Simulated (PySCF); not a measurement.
# C2H6BN: geometry, NMR shifts, spin-spin couplings, electronic excitations and core binding energies

What NMR shifts, spin-spin couplings, electronic excitations and core binding energies should C2H6BN (`[BH3-]C#[N+]C`) show?

Programs: PySCF 2.14.0, with density-fitted response routines of our own. Each step states its level of theory. These are calculated values for one molecule in the gas phase, unless marked as measured. Atoms are numbered from 0 throughout.

**Measured values to compare with.**

Beach, A photoelectron spectroscopic study of bonding in inorganic and organometallic compounds, PhD thesis, LBL 1985 reports, for the gas: B1s binding energy of B0 193.6 eV; C1s binding energy of C1 293.43 eV; C1s binding energy of C3 294.06 eV; N1s binding energy of N2 407.13 eV.

How close the calculation comes is told below.

**1. The molecule as given**

10 atoms, charge 0, multiplicity 1; geometry from: GFN2-xTB. The atoms were then displaced at random by about 0.03 Å, so the start is not that level's minimum.

Bonds of the start (Å): B0–C1 1.59, C1–N2 1.21, N2–C3 1.23, B0–H4 1.23, B0–H5 1.16, B0–H6 1.14, C3–H7 1.11, C3–H8 1.15, C3–H9 1.16.

**2. Optimising the geometry at PBE0-D3(BJ)/def2-SVP**

The job: settings as JSON, then the geometry in Å.

```
{"job": {"xc": "PBE0", "basis": "def2-SVP", "d3": "d3bj", "grid": 1, "shake": 0.03, "kind": "geom"}, "charge": 0, "multiplicity": 1}
B      2.104670    -0.097240     0.050580
C      0.529870    -0.006660     0.206410
N     -0.673080     0.007620     0.307950
C     -1.897830     0.028880     0.464490
H      2.401880     1.093690     0.007370
H      2.219020    -0.543970    -1.018300
H      2.509200    -0.647500     0.958720
H     -2.411490    -0.427580    -0.413370
H     -2.355480     1.067510     0.622690
H     -2.284340    -0.542190     1.401570
```

Command:

```
> OMP_NUM_THREADS=1 python probes_run.py task.json out
```

One launch serves the whole session: the jobs run in the order shown.

Output:

```text
step   0  E = -159.02775671  max force = 0.284891
step   1  E = -159.06570203  max force = 0.056842
step   2  E = -159.06894148  max force = 0.017768
step   3  E = -159.06945852  max force = 0.003198
step   4  E = -159.06949876  max force = 0.000728
step   5  E = -159.06951163  max force = 0.001132
step   6  E = -159.06951699  max force = 0.000826
step   7  E = -159.06951893  max force = 0.000223
optimisation converged
```

Wall time 16 s (1 thread of Arm Neoverse V1, shared host); peak memory 0.33 GiB.

Step by step:

| step | energy from step 0 (eV) | largest force component (eV/Å) |
| --- | --- | --- |
| 0 | 0.0000 | 14.6497 |
| 1 | -1.0325 | 2.9229 |
| 2 | -1.1207 | 0.9137 |
| 3 | -1.1348 | 0.1644 |
| 4 | -1.1359 | 0.0374 |
| 5 | -1.1362 | 0.0582 |
| 6 | -1.1364 | 0.0425 |
| 7 | -1.1364 | 0.0115 |

Close pairs (by a distance rule), those that changed most:

| bond | before (Å) | after (Å) | change (Å) |
| --- | --- | --- | --- |
| N2–C3 | 1.235 | 1.405 | +0.170 |
| B0–H6 | 1.136 | 1.224 | +0.088 |
| C3–H9 | 1.163 | 1.100 | -0.064 |
| B0–H5 | 1.164 | 1.224 | +0.060 |
| C3–H8 | 1.146 | 1.100 | -0.046 |
| B0–C1 | 1.585 | 1.540 | -0.045 |
| C1–N2 | 1.207 | 1.164 | -0.044 |
| C3–H7 | 1.115 | 1.100 | -0.015 |

The next job starts from the end point, and lists it.

| at the end point | value |
| --- | --- |
| point group (found at 0.08 Å tolerance) | C3v |
| rotational constants (GHz, main isotopes) | 68.175, 3.494, 3.494 |
| dipole moment (D) | 6.44 |

**3. Shielding tensors: PBE0/pcSseg-1**

The job: settings as JSON, then the geometry in Å.

```
{"job": {"kind": "nmr", "xc": "PBE0", "basis": "pcSseg-1"}, "charge": 0, "multiplicity": 1}
B      2.079919    -0.038460     0.024934
C      0.549375    -0.015899     0.197669
N     -0.606798     0.001137     0.327308
C     -2.002420     0.024590     0.486959
H      2.438824     1.132242     0.028368
H      2.292543    -0.594704    -1.044895
H      2.520115    -0.669212     0.977515
H     -2.489813    -0.418436    -0.393746
H     -2.350486     1.061269     0.604022
H     -2.288839    -0.549968     1.379977
```

Level: GIAO PBE0/pcSseg-1 NMR shielding, non-relativistic, gas phase.

Output:

```text
coarse grid: 8040 points
cycle   1  E = -159.0969570566  dE =  3.323e-01  |g| = 3.455e-01  |ddm| = 2.530e+00
cycle   2  E = -159.0800523399  dE =  1.690e-02  |g| = 4.464e-01  |ddm| = 8.078e-01
cycle   3  E = -159.1352908843  dE = -5.524e-02  |g| = 1.471e-01  |ddm| = 4.282e-01
cycle   4  E = -159.1394182274  dE = -4.127e-03  |g| = 3.607e-02  |ddm| = 8.836e-02
cycle   5  E = -159.1396872498  dE = -2.690e-04  |g| = 9.708e-03  |ddm| = 2.611e-02
cycle   6  E = -159.1397136435  dE = -2.639e-05  |g| = 1.616e-03  |ddm| = 8.731e-03
cycle   7  E = -159.1397143348  dE = -6.913e-07  |g| = 2.841e-04  |ddm| = 1.373e-03
final grid: 76848 points
cycle   8  E = -159.1617473529  dE = -1.819e-05  |g| = 4.698e-03  |ddm| = 1.756e-02
cycle   9  E = -159.1617485872  dE = -1.234e-06  |g| = 4.257e-03  |ddm| = 7.532e-03
cycle  10  E = -159.1617537726  dE = -5.185e-06  |g| = 3.241e-04  |ddm| = 3.557e-03
cycle  11  E = -159.1617537937  dE = -2.115e-08  |g| = 2.050e-04  |ddm| = 3.629e-04
cycle  12  E = -159.1617538021  dE = -8.372e-09  |g| = 5.444e-05  |ddm| = 1.199e-04
cycle  13  E = -159.1617538028  dE = -7.162e-10  |g| = 6.552e-06  |ddm| = 4.189e-05
converged SCF energy = -159.1617538028

GIAO shielding tensors (ppm)
atom      isotropic    diamagn.    paramagn.     s11        s22        s33       span
  0 B      155.990     191.413     -35.422    149.916    149.935    168.120     18.205
  1 C       26.702     264.270    -237.568    -91.508    -91.475    263.090    354.598
  2 N      106.871     336.350    -229.480      6.462      6.492    307.658    301.196
  3 C      157.954     246.312     -88.358    141.040    141.048    191.774     50.734
  4 H       30.077      28.325       1.752     27.033     29.267     33.932      6.899
  5 H       30.077      28.532       1.545     27.033     29.266     33.931      6.898
  6 H       30.079      28.125       1.954     27.038     29.267     33.931      6.894
  7 H       27.964      27.990      -0.027     23.430     26.328     34.133     10.703
  8 H       27.958      27.597       0.361     23.426     26.329     34.119     10.694
  9 H       27.959      27.250       0.709     23.426     26.328     34.123     10.696
```

Run time: 5.6 s. Hardware: 1 thread of Arm Neoverse V1, shared host; peak memory 0.43 GiB.

Shifts follow as δ = σ(reference) − σ, with reference shieldings (ppm) from runs at the same level and on the same kind of geometry: 1H TMS 31.27, 13C TMS 184.4, 15N NH3 265.7, 11B BF3·OEt2 100.7. The references are single molecules in the gas phase, so shifts against H2O, NH3, PH3, H3PO4 or CFCl3 are not on the usual liquid scales and can be off by tens of ppm. Atoms listed in one row are averaged.

| atoms | environment | σ (ppm) | δ (ppm) | δ scaled to CDCl3 |
| --- | --- | --- | --- | --- |
| C1 | nitrilium-type carbon | 26.7 | 157.7 | 152.6 |
| C3 | methyl carbon bonded to N | 158.0 | 26.5 | 25.2 |
| H7, H8, H9 | hydrogen on a methyl carbon bonded to N | 27.96 | 3.31 | 3.35 |
| H4, H5, H6 | hydrogen on a boron bonded to C | 30.08 | 1.19 | – |
| B0 | boron bonded to C, 3 H | 156.0 | -55.3 | – |
| N2 | nitrogen bonded to 2 C | 106.9 | 158.8 | – |

The scaled column applies a straight-line fit of computed shieldings to shifts measured in CDCl3 (root-mean-square error 0.21 ppm for H, 2.0 ppm for C).

Charges from the same density, by scheme (e):

| atoms | Mulliken | IAO | Hirshfeld | ESP fit |
| --- | --- | --- | --- | --- |
| B0 | -0.12 | -0.54 | -0.13 | -0.28 |
| C1 | 0.26 | 0.30 | 0.15 | 0.11 |
| N2 | -0.45 | -0.09 | -0.02 | 0.14 |
| C3 | -0.06 | -0.31 | -0.02 | -0.42 |

Mayer bond orders: B0–C1 0.93, C1–N2 2.32, N2–C3 0.92.

**4. J couplings: B3LYP/pcJ-1**

Same as in step 3 but for these lines:

```diff
@@ -1,2 +1,2 @@
-{"job": {"kind": "nmr", "xc": "PBE0", "basis": "pcSseg-1"}, "charge": 0, "multiplicity": 1}
+{"job": {"kind": "j", "xc": "B3LYP", "basis": "pcJ-1"}, "charge": 0, "multiplicity": 1}
 B      2.079919    -0.038460     0.024934
```

Level: B3LYP/pcJ-1 indirect spin-spin coupling, non-relativistic, gas phase.

Output:

```text
coarse grid: 8040 points
cycle   1  E = -159.3247522660  dE =  2.840e-01  |g| = 3.729e-01  |ddm| = 2.343e+00
cycle   2  E = -159.3014043089  dE =  2.335e-02  |g| = 4.781e-01  |ddm| = 8.473e-01
cycle   3  E = -159.3650512021  dE = -6.365e-02  |g| = 1.827e-01  |ddm| = 4.777e-01
cycle   4  E = -159.3712483990  dE = -6.197e-03  |g| = 4.784e-02  |ddm| = 1.062e-01
cycle   5  E = -159.3716998878  dE = -4.515e-04  |g| = 1.421e-02  |ddm| = 3.348e-02
cycle   6  E = -159.3717537980  dE = -5.391e-05  |g| = 2.192e-03  |ddm| = 1.170e-02
cycle   7  E = -159.3717550567  dE = -1.259e-06  |g| = 3.862e-04  |ddm| = 1.842e-03
final grid: 76848 points
cycle   8  E = -159.4021970231  dE = -5.973e-05  |g| = 3.653e-03  |ddm| = 1.259e-02
cycle   9  E = -159.4021960628  dE =  9.604e-07  |g| = 3.895e-03  |ddm| = 5.137e-03
cycle  10  E = -159.4021998499  dE = -3.787e-06  |g| = 1.229e-03  |ddm| = 3.203e-03
cycle  11  E = -159.4022000773  dE = -2.274e-07  |g| = 6.677e-04  |ddm| = 9.478e-04
cycle  12  E = -159.4022001694  dE = -9.211e-08  |g| = 5.238e-05  |ddm| = 3.306e-04
cycle  13  E = -159.4022001702  dE = -7.877e-10  |g| = 9.187e-06  |ddm| = 4.959e-05
converged SCF energy = -159.4022001702

Indirect spin-spin couplings (Hz)
  i      j    bonds     total        FC       PSO       DSO        SD
  0 B    1 C    1     52.202    53.920    -2.014     0.211     0.085
  0 B    2 N    2     -1.582    -1.425    -0.064     0.071    -0.164
  0 B    3 C    3      0.495     0.493     0.084    -0.112     0.030
  0 B    4 H    1    108.632   108.004    -0.030     0.564     0.093
  0 B    5 H    1    108.546   107.919    -0.030     0.564     0.093
  0 B    6 H    1    108.488   107.861    -0.030     0.564     0.093
  0 B    7 H    4     -1.215    -1.198     0.305    -0.333     0.010
  0 B    8 H    4     -1.219    -1.201     0.304    -0.332     0.010
  0 B    9 H    4     -1.219    -1.201     0.304    -0.332     0.010
  1 C    2 N    1    -47.039   -39.715    -1.693    -0.036    -5.595
  1 C    3 C    2      1.518     2.347    -0.601    -0.229         -
  1 C    4 H    2     -7.546    -7.357    -0.259     0.070         -
  1 C    5 H    2     -7.633    -7.444    -0.259     0.070         -
  1 C    6 H    2     -7.568    -7.379    -0.259     0.070         -
  1 C    7 H    3      3.852     3.675     0.763    -0.586         -
  1 C    8 H    3      3.828     3.656     0.756    -0.584         -
  1 C    9 H    3      3.835     3.662     0.758    -0.585         -
  2 N    3 C    1    -20.649   -20.788     0.596    -0.082    -0.376
  2 N    4 H    3     -3.552    -3.442    -0.230     0.131    -0.010
  2 N    5 H    3     -3.519    -3.409    -0.230     0.131    -0.010
  2 N    6 H    3     -3.547    -3.437    -0.231     0.131    -0.010
  2 N    7 H    2      3.053     3.142    -0.116     0.080    -0.054
  2 N    8 H    2      3.071     3.161    -0.117     0.080    -0.053
  2 N    9 H    2      3.071     3.160    -0.117     0.080    -0.053
  3 C    4 H    4     -2.084    -2.061     0.218    -0.241         -
  3 C    5 H    4     -2.101    -2.079     0.219    -0.241         -
  3 C    6 H    4     -2.090    -2.068     0.218    -0.241         -
  3 C    7 H    1    150.597   149.454     0.565     0.578         -
  3 C    8 H    1    150.497   149.352     0.566     0.578         -
  3 C    9 H    1    150.455   149.310     0.566     0.578         -
  4 H    5 H    2    -21.830   -21.846     1.539    -1.523         -
  4 H    6 H    2    -21.891   -21.907     1.537    -1.521         -
  4 H    7 H    5      2.258     2.350     0.800    -0.891         -
  4 H    8 H    5      9.394     9.478     0.399    -0.483         -
  4 H    9 H    5      2.813     2.905     0.815    -0.907         -
  5 H    6 H    2    -21.987   -22.003     1.533    -1.517         -
  5 H    7 H    5      9.383     9.467     0.403    -0.487         -
  5 H    8 H    5      2.818     2.910     0.816    -0.908         -
  5 H    9 H    5      2.282     2.374     0.800    -0.891         -
  6 H    7 H    5      2.814     2.906     0.816    -0.908         -
  6 H    8 H    5      2.270     2.361     0.798    -0.890         -
  6 H    9 H    5      9.403     9.487     0.401    -0.485         -
  7 H    8 H    2    -16.508   -16.479     2.827    -2.855         -
  7 H    9 H    2    -16.530   -16.501     2.825    -2.854         -
  8 H    9 H    2    -16.573   -16.544     2.820    -2.849         -
```

Run time: 11 s. Hardware: 1 thread of Arm Neoverse V1, shared host; peak memory 0.71 GiB.

A choice of the couplings up to four bonds, sorted by the number of bonds, with means over like pairs; isotopes 11B, 13C, 1H, 15N:

| pair | bonds | J (Hz) | Fermi contact (Hz) |
| --- | --- | --- | --- |
| C3–H7 | 1 | 150.5 | 149.4 |
| B0–H4 | 1 | 108.6 | 107.9 |
| B0–C1 | 1 | 52.2 | 53.9 |
| C1–N2 | 1 | -47.0 | -39.7 |
| N2–C3 | 1 | -20.6 | -20.8 |
| H4–H5 | 2 | -21.9 | -21.9 |
| H7–H8 | 2 | -16.5 | -16.5 |
| C1–H4 | 2 | -7.6 | -7.4 |
| N2–H7 | 2 | 3.1 | 3.2 |
| B0–N2 | 2 | -1.6 | -1.4 |
| C1–C3 | 2 | 1.5 | 2.3 |
| C1–H7 | 3 | 3.8 | 3.7 |
| N2–H4 | 3 | -3.5 | -3.4 |
| C3–H4 | 4 | -2.1 | -2.1 |
| B0–H7 | 4 | -1.2 | -1.2 |

The spin-dipole term was solved for some atoms only; pairs without it lack that part.

Quadrupole couplings from the field gradients of the same density:

| atom | isotope | eQq/h (MHz) | η |
| --- | --- | --- | --- |
| B0 | 11B | 1.288 | 0.00 |
| N2 | 14N | 1.286 | 0.00 |

Shifts (PBE0/pcSseg-1, scaled to CDCl3 for protons on carbon, raw for the others) and these couplings together give the proton spectrum at 400 MHz below. H–H couplings in it are scaled by factors fitted to measured ones, so they differ from the table. Couplings to quadrupolar nuclei are left out.

1H NMR δ 3.35 (q, J = 4.8 Hz, 3H), 1.19 (br, 3H).

**5. Ultraviolet spectrum: CAM-B3LYP/def2-SVPD**

Same as in step 4 but for these lines:

```diff
@@ -1,2 +1,2 @@
-{"job": {"kind": "j", "xc": "B3LYP", "basis": "pcJ-1"}, "charge": 0, "multiplicity": 1}
+{"job": {"kind": "uv", "xc": "CAM-B3LYP", "basis": "def2-SVPD", "ip": true}, "charge": 0, "multiplicity": 1}
 B      2.079919    -0.038460     0.024934
```

Method: TDDFT CAM-B3LYP/def2-SVPD, vertical, gas phase, core orbitals frozen in the response.

Output:

```text
coarse grid: 8040 points
cycle   1  E = -159.1163954028  dE =  3.683e-01  |g| = 2.968e-01  |ddm| = 5.305e+00
cycle   2  E = -159.1299817117  dE = -1.359e-02  |g| = 2.597e-01  |ddm| = 9.022e-01
cycle   3  E = -159.1471721802  dE = -1.719e-02  |g| = 9.644e-02  |ddm| = 3.532e-01
cycle   4  E = -159.1488766874  dE = -1.705e-03  |g| = 3.120e-02  |ddm| = 1.200e-01
cycle   5  E = -159.1490888614  dE = -2.122e-04  |g| = 4.310e-03  |ddm| = 5.047e-02
cycle   6  E = -159.1490941188  dE = -5.257e-06  |g| = 1.197e-03  |ddm| = 1.425e-02
final grid: 76848 points
cycle   7  E = -159.1786214719  dE = -1.699e-05  |g| = 2.379e-03  |ddm| = 5.218e-02
cycle   8  E = -159.1786216792  dE = -2.073e-07  |g| = 2.259e-03  |ddm| = 7.032e-03
cycle   9  E = -159.1786228418  dE = -1.163e-06  |g| = 6.516e-04  |ddm| = 2.586e-03
cycle  10  E = -159.1786229253  dE = -8.355e-08  |g| = 7.404e-05  |ddm| = 6.572e-04
cycle  11  E = -159.1786229268  dE = -1.450e-09  |g| = 2.170e-05  |ddm| = 2.571e-04
cycle  12  E = -159.1786229269  dE = -1.291e-10  |g| = 4.567e-06  |ddm| = 5.400e-05
converged SCF energy = -159.1786229269

Static polarisability (au): isotropic 54.365, principal 41.865 41.874 79.355

Singlet excitations
state   eV       nm        f      main configurations
  1   6.4555    192.1   0.00000   H->L+2 0.27, H-1->L+1 0.26, H->L+1 0.21
  2   6.6679    185.9   0.00911   H-1->L+2 0.47, H->L+1 0.46
  3   6.6685    185.9   0.00920   H-1->L+1 0.47, H->L+2 0.46
  4   7.5844    163.5   0.03275   H->L 0.84, H->L+3 0.13
  5   7.5894    163.4   0.03279   H-1->L 0.84, H-1->L+3 0.13
  6   7.9321    156.3   0.98024   H-1->L+2 0.27, H->L+1 0.27, H-1->L+1 0.21
  7   8.6193    143.8   0.05152   H->L+3 0.78, H->L 0.09
  8   8.6244    143.8   0.05174   H-1->L+3 0.78, H-1->L 0.09
  9   8.6407    143.5   0.00003   H-3->L+2 0.45, H-4->L+1 0.45
 10   8.7801    141.2   0.00385   H-2->L+2 0.59, H-2->L+1 0.14, H-3->L+1 0.09

Triplet excitations (Tamm-Dancoff, eV): 5.8100 6.1055 6.1060 6.4556
```

Wall time 31 s (1 thread of Arm Neoverse V1, shared host); peak memory 0.55 GiB.

The orbitals next to the gap, with their largest atomic shares:

| orbital | eV | atoms |
| --- | --- | --- |
| HOMO−3 | -12.53 | N2 34 %, C1 24 %, C3 16 % |
| HOMO−2 | -11.51 | B0 40 %, C1 18 %, H6 13 % |
| HOMO−1 | -9.46 | B0 37 %, H4 24 %, H5 12 % |
| HOMO | -9.46 | B0 37 %, H6 22 %, H5 15 % |
| LUMO | 0.58 | C3 44 %, H8 10 %, H9 10 % |
| LUMO+1 | 0.87 | C1 36 %, N2 28 %, B0 11 % |
| LUMO+2 | 0.87 | C1 36 %, N2 28 %, B0 11 % |

With each of the 10 states as a Gaussian band of 0.4 eV half-width at 1/e, the curve within the window shown has maxima at 186 nm (ε 760), 157 nm (ε 41,000) L/(mol cm). Beyond the last state computed it falls off for lack of states. The curve at chosen wavelengths:

| nm | ε (L/mol/cm) |
| --- | --- |
| 137 | 1225 |
| 140 | 2996 |
| 143 | 5200 |
| 146 | 8649 |
| 149 | 16288 |
| 152 | 28471 |
| 155 | 38970 |
| 158 | 40470 |
| 161 | 32569 |
| 164 | 21034 |
| 167 | 11336 |
| 170 | 5324 |
| 173 | 2329 |
| 176 | 1110 |
| 179 | 750 |
| 182 | 724 |
| 185 | 758 |
| 188 | 734 |
| 191 | 632 |
| 194 | 483 |
| 197 | 330 |
| 200 | 203 |
| 203 | 114 |
| 206 | 59 |
| 209 | 28 |
| 212 | 13 |

Ground-state properties from the same run:

| property | computed |
| --- | --- |
| dipole moment (D) | 6.52 |
| polarisability (Å³) | 8.06 |
| HOMO–LUMO gap (eV) | 10.04 |
| −ε(HOMO) (eV) | 9.46 |

**6. Shielding tensors: WP04/pcSseg-2**

Same as in step 5 but for these lines:

```diff
@@ -1,2 +1,2 @@
-{"job": {"kind": "uv", "xc": "CAM-B3LYP", "basis": "def2-SVPD", "ip": true}, "charge": 0, "multiplicity": 1}
+{"job": {"kind": "nmr", "xc": "WP04", "basis": "pcSseg-2", "pop": false}, "charge": 0, "multiplicity": 1}
 B      2.079919    -0.038460     0.024934
```

Level: GIAO WP04/pcSseg-2 NMR shielding, non-relativistic, gas phase.

Output:

```text
coarse grid: 8040 points
cycle   1  E = -163.4437637026  dE =  2.328e-01  |g| = 4.459e-01  |ddm| = 1.919e+00
cycle   2  E = -163.4552316185  dE = -1.147e-02  |g| = 3.803e-01  |ddm| = 7.957e-01
cycle   3  E = -163.5040030842  dE = -4.877e-02  |g| = 1.007e-01  |ddm| = 4.116e-01
cycle   4  E = -163.5057229894  dE = -1.720e-03  |g| = 5.539e-02  |ddm| = 7.826e-02
cycle   5  E = -163.5062731739  dE = -5.502e-04  |g| = 1.821e-02  |ddm| = 3.216e-02
cycle   6  E = -163.5063508284  dE = -7.765e-05  |g| = 3.810e-03  |ddm| = 1.586e-02
cycle   7  E = -163.5063551728  dE = -4.344e-06  |g| = 2.180e-04  |ddm| = 2.978e-03
final grid: 76848 points
cycle   8  E = -163.5209775467  dE = -1.002e-04  |g| = 5.721e-03  |ddm| = 4.482e-02
cycle   9  E = -163.5209749182  dE =  2.629e-06  |g| = 6.315e-03  |ddm| = 1.073e-02
cycle  10  E = -163.5209858148  dE = -1.090e-05  |g| = 1.383e-03  |ddm| = 5.637e-03
cycle  11  E = -163.5209861019  dE = -2.872e-07  |g| = 8.523e-04  |ddm| = 1.025e-03
cycle  12  E = -163.5209862457  dE = -1.438e-07  |g| = 1.703e-04  |ddm| = 4.720e-04
cycle  13  E = -163.5209862542  dE = -8.448e-09  |g| = 2.674e-05  |ddm| = 1.608e-04
cycle  14  E = -163.5209862543  dE = -1.530e-10  |g| = 7.579e-06  |ddm| = 2.577e-05
converged SCF energy = -163.5209862543

GIAO shielding tensors (ppm)
atom      isotropic    diamagn.    paramagn.     s11        s22        s33       span
  0 B      144.838     190.427     -45.589    139.523    139.545    155.446     15.923
  1 C       13.126     265.688    -252.562   -108.824   -108.786    256.988    365.811
  2 N       96.579     335.243    -238.663     -6.683     -6.658    303.078    309.761
  3 C      142.309     238.403     -96.094    124.728    124.736    177.462     52.734
  4 H       30.713      29.337       1.377     28.087     29.942     34.111      6.024
  5 H       30.713      29.712       1.002     28.088     29.943     34.109      6.021
  6 H       30.715      28.973       1.742     28.091     29.944     34.109      6.017
  7 H       28.405      28.554      -0.148     24.292     26.841     34.083      9.792
  8 H       28.400      28.111       0.289     24.287     26.842     34.071      9.784
  9 H       28.401      27.724       0.678     24.288     26.842     34.074      9.786
```

Run time: 16 s. Hardware: 1 thread of Arm Neoverse V1, shared host; peak memory 0.81 GiB.

Key values: δ C1 159.0, C3 29.8, B0 -50.6, N2 148.1, H7 3.21, H4 0.90 ppm (means over like atoms).

(Part 1 of 2 ends here.)
